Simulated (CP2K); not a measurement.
# r2SCAN/cc-pVDZ run of CBr2F2 (dibromodifluoromethane)

Aim: the vertical singlet–triplet gap of CBr2F2 (dibromodifluoromethane) at r2SCAN/cc-pVDZ, from 2 runs. 

The calculation is run with CP2K 2026.2.

**Experimental background.**

From NIST CCCBDB, for the gas: dipole moment 0.66 D.

How close the calculation comes is told below.

**1. The system as given**

CBr2F2 has 5 atoms, charge 0, and is taken as a singlet. SMILES: `FC(F)(Br)Br`. The shape is that of a PBE0-D4/def2-TZVP optimisation.

Bond lengths: F1–C2 1.324 Å, C2–F3 1.324 Å, C2–Br4 1.933 Å, C2–Br5 1.933 Å. Angles: F1–C2–F3 108.1°, F1–C2–Br4 109.2°, F1–C2–Br5 109.2°, F3–C2–Br4 109.2°, F3–C2–Br5 109.2°, Br4–C2–Br5 111.7°.

**2. A single-point energy at r2SCAN/cc-pVDZ**

job.inp reads:

```
&GLOBAL
   PROJECT job
   RUN_TYPE ENERGY
   PRINT_LEVEL MEDIUM
&END GLOBAL

&FORCE_EVAL
   METHOD QUICKSTEP
   &DFT
      BASIS_SET_FILE_NAME ./cc_pvdz.basis
      POTENTIAL_FILE_NAME POTENTIAL
      &QS
         METHOD GAPW
         EPS_DEFAULT 1.0E-10
      &END QS
      &MGRID
         CUTOFF 280
         REL_CUTOFF 50
         NGRIDS 4
      &END MGRID
      &POISSON
         PERIODIC NONE
         POISSON_SOLVER MULTIPOLE
      &END POISSON
      ! SCF settings
      &SCF
         SCF_GUESS ATOMIC
         EPS_SCF 1.0E-05
         MAX_SCF 40
         &OT
            MINIMIZER DIIS
            PRECONDITIONER FULL_ALL
         &END OT
         &OUTER_SCF
            EPS_SCF 1.0E-05
            MAX_SCF 5
         &END OUTER_SCF
      &END SCF
      &XC
         &XC_FUNCTIONAL
            &MGGA_X_R2SCAN
            &END MGGA_X_R2SCAN
            &MGGA_C_R2SCAN
            &END MGGA_C_R2SCAN
         &END XC_FUNCTIONAL
      &END XC
      &PRINT
         &MOMENTS
            PERIODIC F
            REFERENCE COM
            MAX_MOMENT 1
         &END MOMENTS
         &MO_CUBES
            NLUMO 2
            NHOMO -1
            WRITE_CUBE F
         &END MO_CUBES
         &LOWDIN ON
         &END LOWDIN
         &HIRSHFELD OFF
         &END HIRSHFELD
      &END PRINT
   &END DFT
   ! structure
   &SUBSYS
      &CELL
         ABC 8.9 9.7 9.6
         PERIODIC NONE
      &END CELL
      &COORD
         F     -0.970400    -0.113400     0.986300
         C      0.004800    -0.087600     0.090900
         F      0.914800    -0.981400     0.446600
         Br    -0.709300    -0.561200    -1.642100
         Br     0.810000     1.669900     0.077000
      &END COORD
      &TOPOLOGY
         &CENTER_COORDINATES
         &END CENTER_COORDINATES
      &END TOPOLOGY
      &KIND F
         BASIS_SET cc-pVDZ
         POTENTIAL ALL
         LEBEDEV_GRID 194
         RADIAL_GRID 100
      &END KIND
      &KIND C
         BASIS_SET cc-pVDZ
         POTENTIAL ALL
         LEBEDEV_GRID 194
         RADIAL_GRID 100
      &END KIND
      &KIND Br
         BASIS_SET cc-pVDZ
         POTENTIAL ALL
         LEBEDEV_GRID 194
         RADIAL_GRID 100
      &END KIND
   &END SUBSYS
&END FORCE_EVAL
```

On the command line:

```bash
OMP_NUM_THREADS=1 cp2k.psmp job.inp > job.out
```

Log:

```text
CP2K| version string:                                       CP2K version 2026.2
[...]
 GLOBAL| Method name                                                        CP2K
[...]
 GLOBAL| Run type                                                         ENERGY
[...]
 DFT| Spin restricted Kohn-Sham (RKS) calculation                            RKS
 DFT| Multiplicity                                                             1
[...]
 DFT| Charge                                                                   0
[...]
 FUNCTIONAL| MGGA_X_R2SCAN:
[...]
 FUNCTIONAL| MGGA_C_R2SCAN:
[...]
 QS| Method:                                                                GAPW
[...]
 QS| Density cutoff [a.u.]:                                                140.0
[...]
 QS| Relative density cutoff [a.u.]:                                        25.0
[...]
                             - Atoms:                                          5
[...]
                             - Spherical basis functions:                     96
[...]
 Number of electrons:                                                         94
[...]
     1 OT DIIS     0.15E+00    1.4     0.49035656     -5267.6246194288 -5.27E+03
[...]
     8 OT DIIS     0.15E+00    1.5     0.00000403     -5385.9147361556 -3.89E-08
  *** SCF run converged in     8 steps ***
[...]
  Overlap energy of the core charge distribution:               0.00000028987131
  Self energy of the core charge distribution:              -1620.50400568065083
  Core Hamiltonian energy:                                  -4166.39959389066098
  Hartree energy:                                             194.28670311984649
  Exchange-correlation energy:                                -37.59135031373570
[...]
                     Mulliken Population Analysis
 #  Atom  Element  Kind  Atomic population                           Net charge
       1     F        1          9.111515                             -0.111515
       2     C        2          5.783766                              0.216234
       3     F        1          9.111779                             -0.111779
       4     Br       3         34.996861                              0.003139
       5     Br       3         34.996079                              0.003921
 # Total charge                             94.000000                 -0.000000
[...]
  Dipole moment [Debye]
    X=  0.7207992E-02 Y=  0.1213720E+00 Z= -0.1528612E+00  Total=      0.1953194
[...]
 HOMO - LUMO gap [eV] :    5.093960
 ENERGY| Total FORCE_EVAL ( QS ) energy [hartree]          -5385.914736155623359
[...]
```

Run time: 72 s. Hardware: 1 thread of Arm Neoverse V2, shared host; peak memory 0.54 GiB.

**3. The triplet at the same level**

run.inp reads:

```
&GLOBAL
 PROJECT_NAME run
 RUN_TYPE ENERGY
 PRINT_LEVEL MEDIUM
&END GLOBAL

&FORCE_EVAL
 METHOD QS
 &DFT
  BASIS_SET_FILE_NAME ./cc_pvdz.basis
  POTENTIAL_FILE_NAME POTENTIAL
  MULTIPLICITY 3
  UKS T
  &QS
   METHOD GAPW
   EPS_DEFAULT 1.0E-10
  &END QS
  &MGRID
   CUTOFF 280
   REL_CUTOFF 50
   NGRIDS 4
  &END MGRID
  &POISSON
   PERIODIC NONE
   POISSON_SOLVER MULTIPOLE
  &END POISSON
  &SCF
   SCF_GUESS ATOMIC
   EPS_SCF 1.0E-05
   MAX_SCF 40
   &OT
    MINIMIZER DIIS
    PRECONDITIONER FULL_ALL
   &END OT
   &OUTER_SCF
    EPS_SCF 1.0E-05
    MAX_SCF 2
   &END OUTER_SCF
  &END SCF
  &XC
   &XC_FUNCTIONAL
    &MGGA_X_R2SCAN
    &END MGGA_X_R2SCAN
    &MGGA_C_R2SCAN
    &END MGGA_C_R2SCAN
   &END XC_FUNCTIONAL
  &END XC
  &PRINT
   &MOMENTS
    PERIODIC F
    REFERENCE COM
    MAX_MOMENT 1
   &END MOMENTS
   &MO_CUBES
    NLUMO 2
    NHOMO -1
    WRITE_CUBE F
   &END MO_CUBES
   &LOWDIN ON
   &END LOWDIN
   &HIRSHFELD OFF
   &END HIRSHFELD
  &END PRINT
 &END DFT
 &SUBSYS
  &CELL
   ABC 8.9 9.7 9.6
   PERIODIC NONE
  &END CELL
  &COORD
   UNIT bohr
   F     -1.8337902    -0.2142949     1.8638369
   C      0.0090707    -0.1655400     0.1717761
   F      1.7287215    -1.8545772     0.8439517
   Br    -1.3403827    -1.0605143    -3.1031193
   Br     1.5306782     3.1556537     0.1455089
  &END COORD
  &TOPOLOGY
   &CENTER_COORDINATES
   &END CENTER_COORDINATES
  &END TOPOLOGY
  &KIND F
   BASIS_SET cc-pVDZ
   POTENTIAL ALL
   LEBEDEV_GRID 194
   RADIAL_GRID 100
  &END KIND
  &KIND C
   BASIS_SET cc-pVDZ
   POTENTIAL ALL
   LEBEDEV_GRID 194
   RADIAL_GRID 100
  &END KIND
  &KIND Br
   BASIS_SET cc-pVDZ
   POTENTIAL ALL
   LEBEDEV_GRID 194
   RADIAL_GRID 100
  &END KIND
 &END SUBSYS
&END FORCE_EVAL
```

On the command line:

```bash
OMP_NUM_THREADS=1 cp2k.psmp -i run.inp -o run.out
```

Log:

```text
CP2K| version string:                                       CP2K version 2026.2
[...]
 GLOBAL| Method name                                                        CP2K
[...]
 GLOBAL| Run type                                                         ENERGY
[...]
 DFT| Spin unrestricted (spin-polarized) Kohn-Sham calculation               UKS
 DFT| Multiplicity                                                             3
[...]
 DFT| Charge                                                                   0
[...]
 FUNCTIONAL| MGGA_X_R2SCAN:
[...]
 FUNCTIONAL| MGGA_C_R2SCAN:
[...]
 QS| Method:                                                                GAPW
[...]
 QS| Density cutoff [a.u.]:                                                140.0
[...]
 QS| Relative density cutoff [a.u.]:                                        25.0
[...]
                             - Atoms:                                          5
[...]
                             - Spherical basis functions:                     96
[...]
 Number of electrons:                                                         48
[...]
     1 OT DIIS     0.15E+00    2.6     0.23307274     -5274.3741056197 -5.27E+03
[...]
    26 OT DIIS     0.15E+00    2.8     0.00000734     -5385.7405191649 -9.20E-07
  *** SCF run converged in    26 steps ***
[...]
  Overlap energy of the core charge distribution:               0.00000028987128
  Self energy of the core charge distribution:              -1620.50400568065083
  Core Hamiltonian energy:                                  -4166.08825393347706
  Hartree energy:                                             194.17604588703855
  Exchange-correlation energy:                                -37.62040832438323
[...]
                     Mulliken Population Analysis
 #  Atom  Element  Kind  Atomic population (alpha,beta) Net charge  Spin moment
       1     F        1         4.572828     4.565184    -0.138011     0.007644
       2     C        2         3.103317     2.721190     0.175493     0.382128
       3     F        1         4.572727     4.565421    -0.138148     0.007307
       4     Br       3        17.874833    17.075747     0.049420     0.799086
       5     Br       3        17.876295    17.072459     0.051247     0.803836
 # Total charge and spin       48.000000    46.000000    -0.000000     2.000000
[...]
  Dipole moment [Debye]
    X=  0.7139842E-02 Y=  0.9489815E-01 Z= -0.1122968E+00  Total=      0.1471979
[...]
 HOMO - LUMO gap [eV] :    0.515342
 ENERGY| Total FORCE_EVAL ( QS ) energy [hartree]          -5385.740519164866782
[...]
```

Wall time 3.2 min (1 thread of Arm Neoverse V2, shared host); peak memory 0.68 GiB.

**4. Outcome**

At r2SCAN/cc-pVDZ:

```
                                        quantity           value
                           singlet: total energy  -5385.91474 Eh
                          singlet: dipole moment          0.20 D
                            singlet: HOMO energy        -7.44 eV
                            singlet: LUMO energy        -2.35 eV
                          singlet: HOMO–LUMO gap         5.09 eV
                           triplet: total energy  -5385.74052 Eh
                          triplet: dipole moment          0.15 D
     triplet: HOMO energy (highest over α and β)        -2.79 eV
                                   triplet: ⟨S²⟩           2.005
vertical energy of the triplet above the singlet        4.741 eV
```

In words: At this shape the triplet lies 4.74 eV (109 kcal/mol) above the singlet. At r2SCAN/cc-pVDZ: Experiment gives 0.66 D for the dipole moment (NIST CCCBDB), so the computed value is 0.46 D (70 %) too low.
